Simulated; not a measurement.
# H₂ on a Al(111) slab cut from the Fm-3m phase: bond length against height over the surface, part 2 of 2

How does the energy of H₂ on a Al(111) slab cut from the Fm-3m phase (12 atoms of substrate and one adsorbate in a 2 × 2 cell) change over two coordinates at once? A grid of runs gives the map.

DFT PBE, scalar-relativistic, plane waves, PAW. Earlier steps stand in the parts before.

## (7) Point (0.919 Å, 2.05 Å)

File input.yaml:

```yaml
crystal:
  lattice:
    - [5.7143028096, 0.0, 0.0]
    - [-2.8571514048, 4.948731398, 0.0]
    - [0.0, 0.0, 22.6016424764]
  atoms:
    - { symbol: Al, position: [0.3333333333, 0.1666666667, 0.1769782884] }
    - { symbol: Al, position: [0.3333333333, 0.6666666667, 0.1769782884] }
    - { symbol: Al, position: [0.8333333333, 0.1666666667, 0.1769782884] }
    - { symbol: Al, position: [0.8333333333, 0.6666666667, 0.1769782884] }
    - { symbol: Al, position: [0.1666666667, 0.3333333333, 0.278781791] }
    - { symbol: Al, position: [0.1666666667, 0.8333333333, 0.278781791] }
    - { symbol: Al, position: [0.6666666667, 0.3333333333, 0.278781791] }
    - { symbol: Al, position: [0.6666666667, 0.8333333333, 0.278781791] }
    - { symbol: Al, position: [0.0, 0.0, 0.3805759907] }
    - { symbol: Al, position: [0.0, 0.5, 0.3805759907] }
    - { symbol: Al, position: [0.5, 0.0, 0.3805759907] }
    - { symbol: Al, position: [0.5, 0.5, 0.3805759907] }
    - { symbol: H, position: [-0.0804122594, 0.0, 0.4712773635] }
    - { symbol: H, position: [0.0804122594, 0.0, 0.4712773635] }
basis:
  ecutwfc: 420
kpoints:
  mp_grid: { grid: [6, 6, 1] }
hamiltonian:
  xc: pbe
scf:
  occupations: { method: gaussian, width: 0.1 }
output:
  forces: true
  eigenvalues: true
efield:
  axis: 3
  dipole_correction: true
  ramp_width: 0.04
```

Started as:

```console
$ dft run input.yaml --threads 4 --pin off --max-ram 12288MiB --backend cpu --events-out ev --progress --plain --runs-dir out
```

Output (excerpt; [...] marks lines left out):

```text
Warning: RAYON_NUM_THREADS=4 ignored (pool sized by the plan → 4); use --threads N
[...]
Pseudopotentials: kind: paw
Pseudopotential: Al, paw, valence charge 3, recommended cutoff 420 eV (normal), Al.paw
Pseudopotential: H, paw, valence charge 1, recommended cutoff 420 eV (normal), H.paw
Functional definition: PBE
[...]
Crystal: 14 atoms, lattice volume = 639.142 Å³
Basis set: ecut = 420 eV, 12591 PW (Γ), exchange–correlation on 80×80×320 points (8 copies of the dense FFT grid, shifted against one another)
Bands: 33, of which v1, the nominal top of the filled ones, is band 19 counted from 1 (18 counted from 0)
Symmetry: 2 space group operations
Space group: Cm (ITA 8), of the structure as read, at distance tolerance 8.6e-5 Å
k-points: 13 of 36 (time reversal used)
[...]
SCF converged after 8 iterations
Free energy (F): -6478.356931 eV
[...]
E sigma→0 (E₀):  -6478.336795 eV
Entropy (-TS):   -0.040273 eV (-2.877 meV/atom)
Fermi energy:    -0.051929 eV
Dipole field:    D = 0.017245 V/Å  (p = 0.060913 e·Å, saw-weighted, corrected)
Work function:   Φ+ = 3.6098 eV   Φ− = 3.9996 eV
Levels:          The Fermi level and band energies are counted from a zero that moves with the ramp; work functions are not
[...]
--- Forces (eV/Å), atoms counted from 1 ---
  atom   1  Al    -0.01730433     0.00701704    -0.06933716
  atom   2  Al     0.00000000    -0.00630953     0.00941934
  atom   3  Al     0.01730433     0.00701704    -0.06933716
  atom   4  Al     0.00000000     0.00908202    -0.07001125
  atom   5  Al     0.00000000    -0.00528147    -0.02500691
  atom   6  Al    -0.00174707    -0.01466201    -0.03204528
  atom   7  Al     0.00000000    -0.01043744     0.00851270
  atom   8  Al     0.00174707    -0.01466201    -0.03204528
[...]
--- Band table (eV; the first three rows and the last of 13) ---
[...]
```

Run time: 6.4 s. Hardware: 4 threads of Arm Neoverse V1, shared host; peak memory 0.92 GiB.

Read from this run: work function 3.61 eV (top face), 4.00 eV (bottom face); dipole along +c 0.061 e·Å per cell.

## (8) Point (1.495 Å, 1.41 Å)

Changes to input.yaml since step 7:

```diff
@@ -18,4 +18,4 @@
     - { symbol: Al, position: [0.5, 0.5, 0.3805759907] }
-    - { symbol: H, position: [-0.0804122594, 0.0, 0.4712773635] }
-    - { symbol: H, position: [0.0804122594, 0.0, 0.4712773635] }
+    - { symbol: H, position: [-0.1308121087, 0.0, 0.4429608373] }
+    - { symbol: H, position: [0.1308121087, 0.0, 0.4429608373] }
 basis:
```

Started as:

```console
$ dft run input.yaml --threads 4 --pin off --max-ram 12288MiB --backend cpu --events-out ev --progress --plain --runs-dir out
```

Output (excerpt; [...] marks lines left out):

```text
Warning: RAYON_NUM_THREADS=4 ignored (pool sized by the plan → 4); use --threads N
[...]
Pseudopotentials: kind: paw
Pseudopotential: Al, paw, valence charge 3, recommended cutoff 420 eV (normal), Al.paw
Pseudopotential: H, paw, valence charge 1, recommended cutoff 420 eV (normal), H.paw
Functional definition: PBE
[...]
Crystal: 14 atoms, lattice volume = 639.142 Å³
Basis set: ecut = 420 eV, 12591 PW (Γ), exchange–correlation on 80×80×320 points (8 copies of the dense FFT grid, shifted against one another)
Bands: 33, of which v1, the nominal top of the filled ones, is band 19 counted from 1 (18 counted from 0)
Symmetry: 2 space group operations
Space group: Cm (ITA 8), of the structure as read, at distance tolerance 8.6e-5 Å
k-points: 13 of 36 (time reversal used)
[...]
SCF converged after 7 iterations
Free energy (F): -6477.324644 eV
[...]
E sigma→0 (E₀):  -6477.308196 eV
Entropy (-TS):   -0.032896 eV (-2.350 meV/atom)
Fermi energy:    -0.194834 eV
Dipole field:    D = -0.007787 V/Å  (p = -0.027503 e·Å, saw-weighted, corrected)
Work function:   Φ+ = 4.0967 eV   Φ− = 3.9207 eV
Levels:          The Fermi level and band energies are counted from a zero that moves with the ramp; work functions are not
[...]
--- Forces (eV/Å), atoms counted from 1 ---
  atom   1  Al     0.01360239     0.05636114    -0.11083220
  atom   2  Al     0.00000000    -0.00288083    -0.07587367
  atom   3  Al    -0.01360239     0.05636114    -0.11083220
  atom   4  Al     0.00000000    -0.03155608    -0.12033136
  atom   5  Al     0.00000000     0.01622225     0.08320690
  atom   6  Al     0.04946453    -0.04880950     0.10329884
  atom   7  Al     0.00000000    -0.08275117    -0.02082078
  atom   8  Al    -0.04946453    -0.04880950     0.10329884
[...]
--- Band table (eV; the first three rows and the last of 13) ---
[...]
```

Run time: 6.1 s. Hardware: 4 threads of Arm Neoverse V1, shared host; peak memory 0.91 GiB.

This gives work function 4.10 eV (top face), 3.92 eV (bottom face); dipole along +c -0.028 e·Å per cell.

## (9) Point (1.849 Å, 1.73 Å)

Changes to input.yaml since step 8:

```diff
@@ -18,4 +18,4 @@
     - { symbol: Al, position: [0.5, 0.5, 0.3805759907] }
-    - { symbol: H, position: [-0.1308121087, 0.0, 0.4429608373] }
-    - { symbol: H, position: [0.1308121087, 0.0, 0.4429608373] }
+    - { symbol: H, position: [-0.161787016, 0.0, 0.4571191004] }
+    - { symbol: H, position: [0.161787016, 0.0, 0.4571191004] }
 basis:
```

Started as:

```console
$ dft run input.yaml --threads 4 --pin off --max-ram 12288MiB --backend cpu --events-out ev --progress --plain --runs-dir out
```

Output (excerpt; [...] marks lines left out):

```text
[...]
SCF converged after 7 iterations
Free energy (F): -6477.119416 eV
[...]
E sigma→0 (E₀):  -6477.103994 eV
Entropy (-TS):   -0.030843 eV (-2.203 meV/atom)
Fermi energy:    -0.435202 eV
Dipole field:    D = -0.031316 V/Å  (p = -0.110610 e·Å, saw-weighted, corrected)
Work function:   Φ+ = 4.6962 eV   Φ− = 3.9884 eV
Levels:          The Fermi level and band energies are counted from a zero that moves with the ramp; work functions are not
[...]
--- Forces (eV/Å), atoms counted from 1 ---
  atom   1  Al     0.02304864     0.10217822    -0.12139884
  atom   2  Al     0.00000000    -0.05289017    -0.08179251
  atom   3  Al    -0.02304864     0.10217822    -0.12139884
  atom   4  Al     0.00000000    -0.08274740    -0.13894802
  atom   5  Al     0.00000000     0.04466666     0.02372193
  atom   6  Al     0.06415402    -0.05405745     0.11080301
  atom   7  Al     0.00000000    -0.05932139    -0.04952681
  atom   8  Al    -0.06415402    -0.05405745     0.11080301
[...]
--- Band table (eV; the first three rows and the last of 13) ---
[...]
```

It took 6.2 s on 4 threads of Arm Neoverse V1, shared host; peak memory 0.92 GiB.

Read from this run: work function 4.70 eV (top face), 3.99 eV (bottom face); dipole along +c -0.111 e·Å per cell.

## (10) The run at (2.650 Å, 0.77 Å)

Changes to input.yaml since step 9:

```diff
@@ -18,4 +18,4 @@
     - { symbol: Al, position: [0.5, 0.5, 0.3805759907] }
-    - { symbol: H, position: [-0.161787016, 0.0, 0.4571191004] }
-    - { symbol: H, position: [0.161787016, 0.0, 0.4571191004] }
+    - { symbol: H, position: [-0.2318743063, 0.0, 0.4146443112] }
+    - { symbol: H, position: [0.2318743063, 0.0, 0.4146443112] }
 basis:
```

Started as:

```console
$ dft run input.yaml --threads 4 --pin off --max-ram 12288MiB --backend cpu --events-out ev --progress --plain --runs-dir out
```

Output (excerpt; [...] marks lines left out):

```text
[...]
SCF converged after 7 iterations
Free energy (F): -6477.514448 eV
[...]
E sigma→0 (E₀):  -6477.500230 eV
Entropy (-TS):   -0.028436 eV (-2.031 meV/atom)
Fermi energy:    0.003760 eV
Dipole field:    D = 0.007682 V/Å  (p = 0.027133 e·Å, saw-weighted, corrected)
Work function:   Φ+ = 3.6435 eV   Φ− = 3.8171 eV
Levels:          The Fermi level and band energies are counted from a zero that moves with the ramp; work functions are not
[...]
--- Forces (eV/Å), atoms counted from 1 ---
  atom   1  Al    -0.01099446     0.02699735    -0.05774810
  atom   2  Al     0.00000000     0.01715349    -0.10694119
  atom   3  Al     0.01099446     0.02699735    -0.05774810
  atom   4  Al     0.00000000     0.02934310    -0.10010864
  atom   5  Al     0.00000000    -0.16861558     0.14286052
  atom   6  Al     0.00290687    -0.07216559     0.10216983
  atom   7  Al     0.00000000    -0.17935277     0.09547187
  atom   8  Al    -0.00290687    -0.07216559     0.10216983
[...]
--- Band table (eV; the first three rows and the last of 13) ---
[...]
```

Run time: 6.2 s. Hardware: 4 threads of Arm Neoverse V1, shared host; peak memory 0.92 GiB.

Read from this run: work function 3.64 eV (top face), 3.82 eV (bottom face); dipole along +c 0.027 e·Å per cell.

## (11) The map

46 points were computed, and 26 have no value (skipped by design, atoms too close, or no result). Energies in eV, from the lowest computed point:

```tsv
height of the H2 axis above the plane of Al9 (Å) ↓, distance H13-H14 (Å) →	0.650	0.750	0.919	1.181	1.495	1.849	2.235	2.650
3.60	0.22	0.00	0.35	1.47	–	–	–	–
3.00	0.25	0.03	0.37	1.46	–	–	–	–
2.60	0.34	0.10	0.42	1.45	–	–	–	–
2.05	0.66	0.39	0.60	1.37	2.11	–	–	–
1.73	1.11	0.77	0.84	1.30	1.69	1.84	1.88	1.89
1.41	2.42	1.99	1.81	1.80	1.63	1.36	1.17	1.10
1.09	7.62	6.93	6.11	4.87	3.36	2.04	1.20	0.84
0.77	–	–	–	–	–	5.25	2.60	1.44
0.45	–	–	–	–	–	–	5.47	2.87
```

Geometry at the lowest point:

```xyz
14
Lattice="5.714 0.000 0.000 -2.857 4.949 0.000 0.000 0.000 22.602" Properties=species:S:1:pos:R:3 pbc="T T T"
Al    1.429    0.825    4.000
Al    0.000    3.299    4.000
Al    4.286    0.825    4.000
Al    2.857    3.299    4.000
Al    0.000    1.650    6.301
Al   -1.429    4.124    6.301
Al    2.857    1.650    6.301
Al    1.429    4.124    6.301
Al    0.000    0.000    8.602
Al   -1.429    2.474    8.602
Al    2.857    0.000    8.602
Al    1.429    2.474    8.602
H    -0.375    0.000   12.202
H     0.375    0.000   12.202
```

On the same grid, dipole moment (e·Å):

```csv
"height of the H2 axis above the plane of Al9 (Å) ↓, distance H13-H14 (Å) →",0.650,0.750,0.919,1.181,1.495,1.849,2.235,2.650
3.60,0.00,0.00,0.00,−0.01,–,–,–,–
3.00,0.02,0.02,0.01,−0.01,–,–,–,–
2.60,0.04,0.04,0.03,−0.01,–,–,–,–
2.05,0.09,0.08,0.06,0.00,−0.08,–,–,–
1.73,0.11,0.10,0.08,0.02,−0.05,−0.11,−0.14,−0.15
1.41,0.12,0.10,0.08,0.03,−0.03,−0.06,−0.07,−0.07
1.09,0.09,0.08,0.05,0.02,−0.01,−0.02,−0.01,−0.01
0.77,–,–,–,–,–,0.01,0.02,0.03
0.45,–,–,–,–,–,–,0.04,0.04
```

On the same grid, work function of the top face (eV):

```
height of the H2 axis above the plane of Al9 (Å) ↓, distance H13-H14 (Å) →  0.650  0.750  0.919  1.181  1.495  1.849  2.235  2.650
                                                                      3.60   3.90   3.90   3.91   3.96      –      –      –      –
                                                                      3.00   3.81   3.82   3.85   3.99      –      –      –      –
                                                                      2.60   3.69   3.71   3.77   4.01      –      –      –      –
                                                                      2.05   3.41   3.46   3.61   4.01   4.54      –      –      –
                                                                      1.73   3.27   3.34   3.52   3.87   4.33   4.70   4.91   4.96
                                                                      1.41   3.23   3.31   3.46   3.77   4.10   4.30   4.38   4.40
                                                                      1.09   3.35   3.42   3.56   3.79   3.96   4.00   3.99   3.97
                                                                      0.77      –      –      –      –      –   3.77   3.69   3.64
                                                                      0.45      –      –      –      –      –      –   3.55   3.50
```

## (12) Outcome

The summary covers parts 1 to 2.

| quantity | value |
| --- | --- |
| lowest point | (0.750 Å, 3.60 Å) |
| highest computed point (blank points may lie higher) | (0.650 Å, 1.09 Å), 7.62 eV above the lowest |
| dipole moment (e·Å) | −0.15 at (2.650 Å, 1.73 Å) to 0.12 at (0.650 Å, 1.41 Å); 0.00 at the lowest point |
| work function of the top face (eV) | 3.23 at (0.650 Å, 1.41 Å) to 4.96 at (2.650 Å, 1.73 Å); 3.90 at the lowest point |
| time for all points | 5.2 min on 4 threads, shared host |

What this shows: The lowest computed point is at (0.750 Å, 3.60 Å). It lies at the edge of the scanned range, so the true minimum may lie outside. The highest computed point, (0.650 Å, 1.09 Å), lies 7.62 eV above the lowest. The runs have no spin polarisation; an open-shell atom or a torn bond's fragment regains its moment more than about 2.3 Å from its partners, so points where that holds lie too high, by up to some tenths of an eV; an intact closed-shell molecule is not affected.
